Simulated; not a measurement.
Mg3Zn:

```
CELL_PARAMETERS angstrom
4.27552 0.00000 0.00000
0.00000 4.27552 0.00000
0.00000 0.00000 4.27552
ATOMIC_POSITIONS crystal
Zn 0.99312 0.98868 0.01030
Mg 0.00089 0.50426 0.47799
Mg 0.50747 0.99571 0.50450
Mg 0.49178 0.50163 0.01191
```

The cell comes from a database or a generator and needn't be the stable form of this composition.

The cell isn't the ideal one: atoms moved at random, drawn with an rms of 0.05 Å.

A run of the program on this cell left the log below. Logs are shortened: lines on timing, memory, paths and dates and some standing lists are left out, and cuts for length are marked.

```text
Warning: RAYON_NUM_THREADS=2 ignored (pool sized by the plan → 2); use --threads N
Engine: dft, aarch64-unknown-linux-gnu
Pseudopotentials: kind: paw
Pseudopotential: Zn, paw, valence charge 12, recommended cutoff 420 eV (normal), Zn.paw
Pseudopotential: Mg, paw, valence charge 10, recommended cutoff 420 eV (normal), Mg.paw
Functional definition: PBE
  parameter kappa = 0.804
  parameter beta = 0.06672455060314922
  exchange = pbe_x(kappa = kappa, mu = beta*pi^2/3)
  correlation = pbe_c(beta = beta)
Crystal: 4 atoms, lattice volume = 78.157 Å³
Basis set: ecut = 420 eV, 1551 PW (Γ), exchange–correlation on 60×60×60 points (8 copies of the dense FFT grid, shifted against one another)
Bands: 26, of which v1, the nominal top of the filled ones, is band 21 counted from 1 (20 counted from 0)
Symmetry: 1 space group operations
Space group: P1 (ITA 1), of the structure as read, at distance tolerance 4.3e-5 Å
k-points: 112 of 216 (time reversal used)
Non-local potential: Zn, projectors of the file, l = 0: 2, l = 1: 2, l = 2: 3, l = 3: 1
Non-local potential: Mg, projectors of the file, l = 0: 3, l = 1: 2, l = 2: 1
PAW form: soft (Blöchl's): semilocal exchange-correlation on the pseudo side does not see the compensation charge
PAW one-centre angular grid: Zn, 590 points (default); XC on 64 Gauss nodes
PAW one-centre angular grid: Mg, 110 points (default); XC on 64 Gauss nodes
Initial density: superposition of atomic densities (neutral atoms: chi_scale 0, normalization atom), corrected by the library's trained network
Initial wavefunctions: pseudopotential atomic-orbital guess
Functional: x = pbe(κ = 0.804, μ = 0.2195149727645171), c = pbe(β = 0.06672455060314922)
SCF iter   1: F=—  HF=-9090.458225 eV  |F-HF|=—  |Δ(HF+E_count)|=         —  Δρ=1.23e-3  dr2=3.64e-3  ethr=1.77e-3  ⟨swp⟩=6.8  Hψ=13510  notcnv=0
preconditioner: auto → Kerker (q_TF=auto, 2.460 Å⁻¹)  [metal: Δε(μ)=0.013 eV  Ē_g=8.484 eV  σ=0.050 eV  W_gap=0.06  n_scr=18 (ndim 8)  ℏωp=17.8 eV  f_vac=0.000  D(μ)=2.29/eV (n_scr^D=18)]
SCF iter   2: F=—  HF=-9090.456718 eV  |F-HF|=—  |Δ(HF+E_count)|=   1.51e-3  Δρ=1.10e-3  dr2=1.81e-3  ethr=8.66e-6  ⟨swp⟩=1.8  Hψ=4208  notcnv=0
SCF iter   3: F=—  HF=-9090.456632 eV  |F-HF|=—  |Δ(HF+E_count)|=   8.56e-5  Δρ=1.19e-3  dr2=1.02e-3  ethr=4.32e-6  ⟨swp⟩=2.0  Hψ=3873  notcnv=0  defer=1
SCF iter   4: F=—  HF=-9090.456150 eV  |F-HF|=—  |Δ(HF+E_count)|=   4.82e-4  Δρ=3.43e-4  dr2=3.78e-5  ethr=2.43e-6  ⟨swp⟩=2.0  Hψ=3884  notcnv=0
SCF iter   5: F=—  HF=-9090.456132 eV  |F-HF|=—  |Δ(HF+E_count)|=   1.73e-5  Δρ=1.48e-4  dr2=1.16e-5  ethr=9.01e-8  ⟨swp⟩=2.7  Hψ=5176  notcnv=0
SCF iter   6: F=—  HF=-9090.456129 eV  |F-HF|=—  |Δ(HF+E_count)|=   3.92e-6  Δρ=7.11e-5  dr2=2.73e-6  ethr=2.75e-8  ⟨swp⟩=2.0  Hψ=3493  notcnv=0
SCF iter   7: F=—  HF=-9090.456128 eV  |F-HF|=—  |Δ(HF+E_count)|=   5.93e-7  Δρ=3.89e-5  dr2=7.53e-7  ethr=6.50e-9  ⟨swp⟩=2.0  Hψ=3439  notcnv=0
SCF iter   8: F=-9090.456128 eV  HF=-9090.456128 eV  |F-HF|=1.74e-8  |Δ(HF+E_count)|=   3.05e-7  Δρ=4.05e-6  dr2=1.15e-8  ethr=2.38e-10  ⟨swp⟩=4.2  Hψ=11240  notcnv=0
SCF 1 converged in 8 iterations: F = -9090.456128 eV  dr2 = 1.15e-8
  greatest PAW one-centre occupation: 1.000 electrons in one spin orbital (limit 2), on the Mg atom at site 1 (counted from 0), in its partial waves of l = 0
SCF converged after 8 iterations
Free energy (F): -9090.456128 eV
Harris-Foulkes:  -9090.456128 eV  (|F-HF|=1.74e-8)
Internal energy: -9090.437269 eV  (E = F + TS)
E sigma→0 (E₀):  -9090.446698 eV
Entropy (-TS):   -0.018859 eV (-4.715 meV/atom)
Fermi energy:    7.152673 eV
--- Per-component energies (eV) ---
  E_band       = -1016.330639
  E_kinetic    = 357.212020
  E_local      = -6381.584421  (includes V_loc(G=0)·N_el)
  E_nonlocal   = 896.059178
  E_hartree    = 2374.513631
  E_xc         = -224.200129
  E_vxc        = -164.151300  (∫ρ·V_xc dr)
  E_paw        = -2700.361925  (= ΣΔE_a)
  E_vpaw       = -472.899077  (= ΣTr[D̂ρ^β])
  E_aug_tail   = -0.000357  (compensation charges beyond the density's cutoff)
  E_ewald      = -3412.075263
  E_smearing   = -0.018859  (= −TS)
  E_closure    = 0.000000  (closes the sum)
  Σ components = -9090.456128   (vs F -9090.456128, Δ=0.00e0)
--- Forces (eV/Å), atoms counted from 1 ---
  atom   1  Zn     0.05652315     0.11800483    -0.13623776
  atom   2  Mg    -0.03939342    -0.14451265     0.44566645
  atom   3  Mg    -0.11467180     0.12970062     0.08945393
  atom   4  Mg     0.09754593    -0.10317905    -0.39890349
  max |Σ_I F_I| component: 2.09e-5 eV/Å
--- Stress (GPa, compression-positive) ---
        2.294041      -0.037525      -0.135999
       -0.037525       2.169153      -0.072522
       -0.135999      -0.072522       2.255702
  P = ⅓ Tr σ = 2.2396 GPa (22.396 kbar)
--- Band table (eV; the first three rows and the last of 112) ---
  k-point 0: bands = ["-68.7002", "-68.6940", "-68.6862", "-35.4736", "-35.4712", "-35.4698", "-35.4451", "-35.4413", "-35.4404", "-35.4299", "-35.4287", "-35.4285", "-0.7027", "0.0664", "0.0688", "0.1337", "0.1344", "0.1374", "6.8922", "6.9087", "6.9246", "7.0196", "8.9666", "8.9800", "14.3814", "14.4345"]
  k-point 1: bands = ["-68.6999", "-68.6943", "-68.6862", "-35.4715", "-35.4696", "-35.4681", "-35.4458", "-35.4427", "-35.4407", "-35.4321", "-35.4293", "-35.4290", "-0.4769", "0.0708", "0.0838", "0.1262", "0.1281", "0.1371", "4.9754", "7.1276", "7.1312", "7.7796", "9.1736", "10.7146", "12.3524", "12.3584"]
  k-point 2: bands = ["-68.6991", "-68.6949", "-68.6863", "-35.4667", "-35.4656", "-35.4634", "-35.4478", "-35.4462", "-35.4431", "-35.4361", "-35.4310", "-35.4295", "0.0200", "0.0770", "0.1110", "0.1132", "0.1388", "0.2937", "3.0392", "7.7682", "7.7721", "8.4260", "9.7187", "10.4830", "10.4916", "11.2608"]
  k-point 111: bands = ["-68.6985", "-68.6949", "-68.6869", "-35.4891", "-35.4646", "-35.4635", "-35.4594", "-35.4403", "-35.4329", "-35.4310", "-35.4261", "-35.4249", "0.0474", "0.0477", "0.0511", "0.1857", "0.1877", "4.1011", "5.2398", "5.2468", "5.2659", "5.2806", "6.4964", "6.5140", "6.5230", "19.5265"]
```

Problem. Write the input and the command behind it.

Solution. Single point with PBE, no spin polarisation. The files as run (others can give the same):

input.yaml
```yaml
crystal:
  lattice:
    - [4.27551733, 0.0, 0.0]
    - [0.0, 4.27551733, 0.0]
    - [0.0, 0.0, 4.27551733]
  atoms:
    - { symbol: Zn, position: [-0.006883, -0.011319, 0.010295] }
    - { symbol: Mg, position: [0.000895, 0.504261, 0.477987] }
    - { symbol: Mg, position: [0.507474, -0.004291, 0.504503] }
    - { symbol: Mg, position: [0.491781, 0.501631, 0.011905] }
hamiltonian:
  xc: pbe
  pseudopotentials: { kind: paw }
kpoints:
  mp_grid: { grid: [6, 6, 6] }
scf:
  occupations: { method: fermi_dirac, width: 0.05 }
output:
  forces: true
  stress: true
  eigenvalues: true
```

Potentials or basis: built-in PAW.
The run is started by
```sh
$ dft run input.yaml --threads 2 --pin off --max-ram 5120MiB --backend cpu --events-out ev --progress --plain --runs-dir out
```

Time and hardware: the PBE single point behind this (4 atoms in its input) took 10 s of wall time on 2 threads of Arm Neoverse V1, with a peak memory of 0.48 GiB. The host was shared, and the program was a development build.
